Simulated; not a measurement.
# A point defect in BN: Cu interstitial, part 3 of 4

Aim: make a Cu interstitial in a supercell of 48 atoms of BN, relax it, in the charges +1, 0, and find its formation energy, moment and surroundings.

DFT PBE+D3(BJ), scalar-relativistic, plane waves, PAW. Earlier steps stand in the parts before.

### Step 11. More of the same log: Cu interstitial, charge +1, atoms relaxed at the host's cell

Output, continued:

```text
  atom  19  B      0.00060337    -0.00149439    -0.01056444
  atom  20  B     -0.00851710     0.00439414    -0.00628044
  atom  21  B     -0.00180877    -0.00425791     0.00125684
  atom  22  B      0.00305923    -0.00650467     0.00283545
  atom  23  B      0.00168121     0.00133327    -0.00031756
  atom  24  B     -0.00140970    -0.00387822    -0.00330642
  atom  25  N     -0.00039344    -0.00141611     0.00040430
  atom  26  N     -0.00084098    -0.00326336     0.00368856
  atom  27  N     -0.00454156     0.00074026    -0.00335986
  atom  28  N      0.00072745    -0.00138841    -0.00000217
  atom  29  N     -0.00611936     0.00184817    -0.00066342
  atom  30  N      0.00230009     0.00100251    -0.00115620
  atom  31  N     -0.00039271     0.00478319     0.00286038
  atom  32  N     -0.00000818    -0.00340237     0.00048528
  atom  33  N      0.00450488    -0.00253831    -0.00064806
  atom  34  N      0.00267997    -0.00609882    -0.00049749
  atom  35  N     -0.00348552     0.00183638     0.00060007
  atom  36  N      0.00091614     0.00437801     0.00250608
  atom  37  N     -0.00374841     0.00348219    -0.00168847
  atom  38  N      0.00577756    -0.00168250     0.00001284
  atom  39  N     -0.00293680    -0.00161062    -0.00228199
  atom  40  N      0.00024206     0.00037674    -0.00025783
  atom  41  N     -0.00081153    -0.00603681    -0.00012926
  atom  42  N      0.00463931     0.00673080     0.00183917
  atom  43  N      0.00279966     0.00181176     0.00035015
  atom  44  N     -0.00451310     0.00058045    -0.00419795
  atom  45  N      0.00899284    -0.00338114     0.00239581
  atom  46  N      0.00209964    -0.00280696    -0.00136958
  atom  47  N     -0.00559422     0.00001252    -0.00045460
  atom  48  N      0.00177958     0.00725363     0.01262852
  atom  49  Cu    -0.00969059    -0.00416664    -0.00093731
  max |Σ_I F_I| component: 1.55e-5 eV/Å
--- Charged-cell corrections in eV (Makov–Payne, q = +1.000 e, ε = [6.600, 6.600, 3.090]) ---
  F (periodic)     = -19655.593379  (uncorrected; the corrections below are reported, never added to it)
  E_corr1          = +0.533528  (monopole, q²α_M/2ε̄L, of the cell on which ε is isotropic)
  F Makov-Payne    = -19655.059851  (F + E_corr1; no measured alignment; for a localised charge, not one spread in a band: unchecked)
  no potential alignment in this run, which stands beside a crystal: run the host's input off dft write-host-input, and read the two finished runs by dft place-levels (neither reads a slab, a wire or a sheet, whose cell leaves a vacuum)
--- Band table (eV) ---
[... 2 lines left out ...]
--- Relaxed structure (9 steps of the walk, 9 accepted, 0 SCFs on fresh bases) ---
  F+E_penalty+E_count = -19655.59337853 eV   max|allowed force component| = 1.263e-2 eV/Å
  atoms:
    - { symbol: B, position: [1.0017462767229315, -0.00030171912232784814, 0.00031497602842017747] }
    - { symbol: B, position: [0.8421855467489073, 0.7875919062910434, 0.03691508693595757] }
    - { symbol: B, position: [0.8422989729012312, 0.03618845635256558, 0.7881598850768013] }
    - { symbol: B, position: [0.6724397791123717, 0.5805657563189053, 0.0811894232567316] }
    - { symbol: B, position: [0.16421008781120688, 0.2103973469814422, 0.9613396128031848] }
    - { symbol: B, position: [0.6613108964230163, 0.8378582706142605, 0.8385017152661431] }
    - { symbol: B, position: [0.16107484681067386, 0.46147021652639214, 0.7130422422488512] }
    - { symbol: B, position: [0.6725697941598712, 0.08046035304476014, 0.5811069256032579] }
    - { symbol: B, position: [0.1611327908609662, 0.7123967075925763, 0.4620486553201106] }
    - { symbol: B, position: [0.16420902623465594, 0.9607316375996535, 0.21100833132105462] }
    - { symbol: B, position: [0.4970509563429248, 0.37720730738179575, 0.12867153842840306] }
    - { symbol: B, position: [0.4829891482570487, 0.6354269168213361, 0.8911491205050055] }
    - { symbol: B, position: [1.0119963575338717, 0.24266018145698504, 0.7456257881302212] }
    - { symbol: B, position: [0.4830440125909412, 0.8904824134762465, 0.6360164186496993] }
    - { symbol: B, position: [1.026343170606474, 0.48611825893490807, 0.4867102256559317] }
    - { symbol: B, position: [0.4969925369059441, 0.12807071842846338, 0.377893985629227] }
    - { symbol: B, position: [1.0121158421980205, 0.7449232214505709, 0.24320501141623502] }
    - { symbol: B, position: [0.31762273694811044, 0.42626003906390136, 0.9281896560527994] }
    - { symbol: B, position: [0.3040545208806609, 0.6826743302657958, 0.683262959322535] }
    - { symbol: B, position: [0.864526821576848, 0.2697749418907098, 0.5270716831828436] }
    - { symbol: B, position: [0.317546537809448, 0.9276251017867615, 0.4269224306162167] }
    - { symbol: B, position: [0.8642811673397471, 0.5266075135720487, 0.2705943691138077] }
    - { symbol: B, position: [0.6782905561811629, 0.3249224022326617, 0.32555200809858476] }
    - { symbol: B, position: [0.32914723043185273, 0.1701741581159452, 0.17077010319677025] }
    - { symbol: N, position: [0.11705461048138105, 0.5530556919660695, 0.5536645307219716] }
    - { symbol: N, position: [0.9710453445589364, 0.33171549264907907, 0.5830645440168901] }
    - { symbol: N, position: [0.971216374807609, 0.5823563718315882, 0.33222805131634137] }
    - { symbol: N, position: [0.7949781457738766, 0.12769136096587183, 0.6302463889764489] }
    - { symbol: N, position: [0.25487508581939955, 0.7789250904921807, 0.5278106655476804] }
    - { symbol: N, position: [0.8016659417684191, 0.375049888102732, 0.37568687535460915] }
    - { symbol: N, position: [0.2702498396572141, 0.01956472181952475, 0.26988476697803393] }
    - { symbol: N, position: [0.7946933381797621, 0.6297933540095791, 0.12852708801890117] }
    - { symbol: N, position: [0.2704125896746564, 0.26918132064724737, 0.020063257026817282] }
    - { symbol: N, position: [0.2548851380086728, 0.5272105671416922, 0.7795268617539526] }
    - { symbol: N, position: [0.6024824167174587, 0.9374419431506487, 0.687601399651137] }
    - { symbol: N, position: [0.6169762973785718, 0.1776369696747399, 0.4283813642124283] }
    - { symbol: N, position: [0.11198469686951035, 0.8059681559413955, 0.30611337316535536] }
    - { symbol: N, position: [0.6170037341308116, 0.42773325939742973, 0.17825172456355465] }
    - { symbol: N, position: [0.10956178714298953, 0.05730174246947502, 0.05791127401226576] }
    - { symbol: N, position: [0.6024024034495805, 0.6870165682591913, 0.9381483795058534] }
    - { symbol: N, position: [0.11185648420858602, 0.30557718946762114, 0.8066522016367474] }
    - { symbol: N, position: [0.429706275321374, 0.9826945294386178, 0.48248375509835295] }
    - { symbol: N, position: [0.4412626673158266, 0.22512129881920898, 0.22575888055921323] }
    - { symbol: N, position: [0.9507189355188572, 0.8441952018635802, 0.09459368071196152] }
    - { symbol: N, position: [0.42973511836367023, 0.4818369570469654, 0.9833006537275484] }
    - { symbol: N, position: [0.9506685862363391, 0.09400793608910119, 0.8448443800194555] }
    - { symbol: N, position: [0.7792008097932075, 0.8887108317791552, 0.8893625407393778] }
    - { symbol: N, position: [0.4208361486959984, 0.7380357170304667, 0.7386842093908306] }
    - { symbol: Cu, position: [0.6415369500384056, 0.5605230698694369, 0.5618286677354799] }
--- Löwdin populations: 49 sites ---
  site symbol       q [e]    m [muB]
     0      B      2.6068     0.0000
     1      B      2.5980     0.0000
     2      B      2.5980    -0.0000
     3      B      2.5944    -0.0000
     4      B      2.6053     0.0000
     5      B      2.5972    -0.0000
     6      B      2.5992    -0.0000
     7      B      2.5944    -0.0000
     8      B      2.5992    -0.0000
     9      B      2.6053     0.0000
    10      B      2.5949    -0.0000
    11      B      2.6447     0.0000
    12      B      2.6035     0.0000
    13      B      2.6442     0.0000
    14      B      2.6472     0.0000
    15      B      2.5949    -0.0000
    16      B      2.6034     0.0000
    17      B      2.6103    -0.0000
    18      B      2.7150    -0.0000
    19      B      2.6955    -0.0000
    20      B      2.6101    -0.0000
    21      B      2.6953    -0.0000
    22      B      2.6009    -0.0000
    23      B      2.6037    -0.0000
    24      N      5.3193     0.0000
    25      N      5.3266    -0.0000
    26      N      5.3263    -0.0000
    27      N      5.3181     0.0000
    28      N      5.3162     0.0000
    29      N      5.3437     0.0000
    30      N      5.3153     0.0000
    31      N      5.3181     0.0000
    32      N      5.3153     0.0000
    33      N      5.3163     0.0000
    34      N      5.3195     0.0000
    35      N      5.3170     0.0000
    36      N      5.3161    -0.0000
    37      N      5.3170     0.0000
    38      N      5.3181    -0.0000
    39      N      5.3195     0.0000
    40      N      5.3161     0.0000
    41      N      5.3170     0.0000
    42      N      5.3160    -0.0000
    43      N      5.3189    -0.0000
    44      N      5.3171     0.0000
    45      N      5.3189    -0.0000
    46      N      5.3186    -0.0000
    47      N      5.3390    -0.0000
    48     Cu     18.0891     0.0000
  spilling = 0.006502 (of n_electrons = 210.000000)
```

Wall time 49 s (4 threads of Arm Neoverse V1, shared host); peak memory 0.79 GiB.

The steps of the relaxation:

| step | energy from step 1 (eV/cell) | largest force component (eV/Å) |
| --- | --- | --- |
| 1 | 0.0000 | 1.9234 |
| 2 | -0.3958 | 0.9026 |
| 3 | -0.4843 | 0.3706 |
| 4 | -0.5169 | 0.1005 |
| 5 | -0.5170 | 0.1612 |
| 6 | -0.5270 | 0.4268 |
| 7 | -0.5578 | 0.1015 |
| 8 | -0.5606 | 0.0126 |
| 9 | -0.5606 | 0.0126 |

Step 1 is the start. Step 9 solves the same geometry again.

The atom that moved most is Cu49, by 0.55 Å.

### Step 12. Charge +1 again, with another moment

From the relaxed positions the run starts again with a total moment of 2 μB; the lower of the two states is kept.

File input.yaml:

```yaml
crystal:
  lattice:
    - [-6.2652845342, -3.6172637124, 3.2948837584]
    - [-7.5183414411, 1.446905485, -3.2948837584]
    - [-2.5061138137, -7.2345274247, -3.2948837584]
  atoms:
    - { symbol: B, position: [1.0017462767, -0.0003017191, 0.000314976] }
    - { symbol: B, position: [0.8421855467, 0.7875919063, 0.0369150869] }
    - { symbol: B, position: [0.8422989729, 0.0361884564, 0.7881598851] }
    - { symbol: B, position: [0.6724397791, 0.5805657563, 0.0811894233] }
    - { symbol: B, position: [0.1642100878, 0.210397347, 0.9613396128] }
    - { symbol: B, position: [0.6613108964, 0.8378582706, 0.8385017153] }
    - { symbol: B, position: [0.1610748468, 0.4614702165, 0.7130422422] }
    - { symbol: B, position: [0.6725697942, 0.080460353, 0.5811069256] }
    - { symbol: B, position: [0.1611327909, 0.7123967076, 0.4620486553] }
    - { symbol: B, position: [0.1642090262, 0.9607316376, 0.2110083313] }
    - { symbol: B, position: [0.4970509563, 0.3772073074, 0.1286715384] }
    - { symbol: B, position: [0.4829891483, 0.6354269168, 0.8911491205] }
    - { symbol: B, position: [1.0119963575, 0.2426601815, 0.7456257881] }
    - { symbol: B, position: [0.4830440126, 0.8904824135, 0.6360164186] }
    - { symbol: B, position: [1.0263431706, 0.4861182589, 0.4867102257] }
    - { symbol: B, position: [0.4969925369, 0.1280707184, 0.3778939856] }
    - { symbol: B, position: [1.0121158422, 0.7449232215, 0.2432050114] }
    - { symbol: B, position: [0.3176227369, 0.4262600391, 0.9281896561] }
    - { symbol: B, position: [0.3040545209, 0.6826743303, 0.6832629593] }
    - { symbol: B, position: [0.8645268216, 0.2697749419, 0.5270716832] }
    - { symbol: B, position: [0.3175465378, 0.9276251018, 0.4269224306] }
    - { symbol: B, position: [0.8642811673, 0.5266075136, 0.2705943691] }
    - { symbol: B, position: [0.6782905562, 0.3249224022, 0.3255520081] }
    - { symbol: B, position: [0.3291472304, 0.1701741581, 0.1707701032] }
    - { symbol: "N", position: [0.1170546105, 0.553055692, 0.5536645307] }
    - { symbol: "N", position: [0.9710453446, 0.3317154926, 0.583064544] }
    - { symbol: "N", position: [0.9712163748, 0.5823563718, 0.3322280513] }
    - { symbol: "N", position: [0.7949781458, 0.127691361, 0.630246389] }
    - { symbol: "N", position: [0.2548750858, 0.7789250905, 0.5278106655] }
    - { symbol: "N", position: [0.8016659418, 0.3750498881, 0.3756868754] }
    - { symbol: "N", position: [0.2702498397, 0.0195647218, 0.269884767] }
    - { symbol: "N", position: [0.7946933382, 0.629793354, 0.128527088] }
    - { symbol: "N", position: [0.2704125897, 0.2691813206, 0.020063257] }
    - { symbol: "N", position: [0.254885138, 0.5272105671, 0.7795268618] }
    - { symbol: "N", position: [0.6024824167, 0.9374419432, 0.6876013997] }
    - { symbol: "N", position: [0.6169762974, 0.1776369697, 0.4283813642] }
    - { symbol: "N", position: [0.1119846969, 0.8059681559, 0.3061133732] }
    - { symbol: "N", position: [0.6170037341, 0.4277332594, 0.1782517246] }
    - { symbol: "N", position: [0.1095617871, 0.0573017425, 0.057911274] }
    - { symbol: "N", position: [0.6024024034, 0.6870165683, 0.9381483795] }
    - { symbol: "N", position: [0.1118564842, 0.3055771895, 0.8066522016] }
    - { symbol: "N", position: [0.4297062753, 0.9826945294, 0.4824837551] }
    - { symbol: "N", position: [0.4412626673, 0.2251212988, 0.2257588806] }
    - { symbol: "N", position: [0.9507189355, 0.8441952019, 0.0945936807] }
    - { symbol: "N", position: [0.4297351184, 0.481836957, 0.9833006537] }
    - { symbol: "N", position: [0.9506685862, 0.0940079361, 0.84484438] }
    - { symbol: "N", position: [0.7792008098, 0.8887108318, 0.8893625407] }
    - { symbol: "N", position: [0.4208361487, 0.738035717, 0.7386842094] }
    - { symbol: Cu, position: [0.64153695, 0.5605230699, 0.5618286677], spin: 2.0 }
  host:
    lattice:
      - [1.2530569068, 0.7234527425, 3.2948837584]
      - [-1.2530569068, 0.7234527425, 3.2948837584]
      - [0.0, -1.446905485, 3.2948837584]
    atoms:
      - { symbol: B, position: [0.9996975441, 0.9996975441, 0.9996975441] }
      - { symbol: "N", position: [0.3327354559, 0.3327354559, 0.3327354559] }
total_charge: 1
basis:
  ecutwfc: 420
  xc_grid: 2
kpoints:
  mp_grid: { grid: [1, 1, 1], shift: [0.0, 0.0, 0.0] }
hamiltonian:
  xc: pbe
  dispersion: d3bj
scf:
  occupations: { method: gaussian, width: 0.01 }
output:
  forces: true
  stress: false
  eigenvalues: true
  populations: true
  charged_corrections:
    defect_position: [0.70833333, 0.55729167, 0.58854167]
    epsilon: [[6.5997, 0.0, 0.0], [0.0, 6.5997, 0.0], [0.0, 0.0, 3.0904]]
magnetization:
  spin_polarized: true
relax:
  adjacent_minimum: "off"
  f_tol: 0.025
  max_steps: 45
```

Started as:

```sh
> dft run input.yaml --threads 4 --pin off --max-ram 8192MiB --backend cpu --events-out ev --progress --plain --runs-dir out
```

The program printed, cut to the lines that bear on the results:

```text
Warning: RAYON_NUM_THREADS=4 ignored (pool sized by the plan → 4); use --threads N
[...]
[... 5 set-up lines as earlier in the session ...]
[...]
Crystal: 49 atoms, lattice volume = 430.114 Å³
Basis set: ecut = 420 eV, 8403 PW (Γ), exchange–correlation on 108×120×120 points (8 copies of the dense FFT grid, shifted against one another)
[...]
WARN: the starting moments were not kept: the SCF closed with an absolute magnetisation of 3.3e-4 μB, where they sum to 2 μB in size (1 site). That is at most 0.1 of that sum. Measured as dr2_m measures the in/out step, that magnetisation stands 1.6e-8 eV from none, at or under the [...]
relax step   1: F+E_penalty+E_count = -19655.59337757 eV  Δ(F+E_penalty+E_count) = +0.000e0 eV  max|allowed force component| = 1.290e-2 eV/Å  Δτ_max = 0.0000 Å  (13 SCF iters, dr2 threshold 1.56e-5 eV, accepted)
[...]
relax step   2: F+E_penalty+E_count = -19655.59337853 eV  Δ(F+E_penalty+E_count) = -9.578e-7 eV  max|allowed force component| = 1.263e-2 eV/Å  Δτ_max = 0.0000 Å  (6 SCF iters, accepted)
SCF converged after 6 iterations
Magnetization: 0.0000 μB (105.0000 up, 105.0000 down)
Absolute magnetization: 0.0000 μB (∫|ρ↑−ρ↓|, with the PAW one-centre terms)
Spin contamination: 0.0000 ħ² per cell (⟨S²⟩ above its minimum at these occupations)
```

[end of part 3 of 4]
